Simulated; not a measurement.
Crystal: MoRu.

```
Ru Mo
1.0
     2.77741    0.00000    0.00000
    -1.38871    2.40531    0.00000
     0.00000    0.00000    4.46371
Ru Mo
1 1
Direct
  0.33333 0.66667 0.50000
  0.66667 0.33333 0.00000
```

The cell comes from a database or a generator and needn't be the stable form of this composition.

```yaml
Program: an electronic-structure code
Task: relaxation of cell and atoms
Functional: B3LYP
Potentials_or_basis: built-in PAW
Cutoff: "420 eV (not typed: the program's choice for these potentials)"
k_mesh: 6 × 6 × 3
Occupations: fermi-dirac, width 0.05 eV
Spin: no spin polarisation
```

At the start: volume 14.91 Å³/atom.

Task: Where does the relaxation end?

Result: It ends after 5 steps and the volume is 14.76 Å³/atom (-1.0 %); space group P-6m2 (No. 187, to 0.05 Å).

The path:
```csv
step,energy change (eV),largest force (eV/Å),volume (Å³)
1,0.0000,0.0000,29.82
2,-0.0107,0.0000,29.66
3,-0.0116,0.0000,29.51
4,-0.0116,0.0000,29.51
5,-0.0115,0.0000,29.51
```

Final structure:
```yaml
crystal:
  lattice:
    - [2.75183, 0.00000, 0.00000]
    - [-1.37592, 2.38316, 0.00000]
    - [0.00000, 0.00000, 4.50057]
  atoms:
    - { symbol: Ru, position: [0.33333, 0.66667, 0.50000] }
    - { symbol: Mo, position: [0.66667, 0.33333, 0.00000] }
```

Caveat: the k mesh is coarse (spacing up to 0.47 Å⁻¹), so the values aren't converged, least of all with exact exchange; the plane-wave basis is chosen anew once the cell has moved, so the energies of steps on either side of that aren't comparable; the PAW data sets come from PBE, with cores solved anew for the run's functional, which leaves a small shift of forces and pressure.

A run of the B3LYP cell relaxation behind this (2 atoms in its input) took 67 s on 2 threads of Arm Neoverse V1, with a peak memory of 0.79 GiB. Launch command: `dft run input.yaml --threads 2 --pin off --max-ram 5632MiB --backend cpu --events-out ev --progress --plain --runs-dir out`. The host was shared, and the program was a development build.
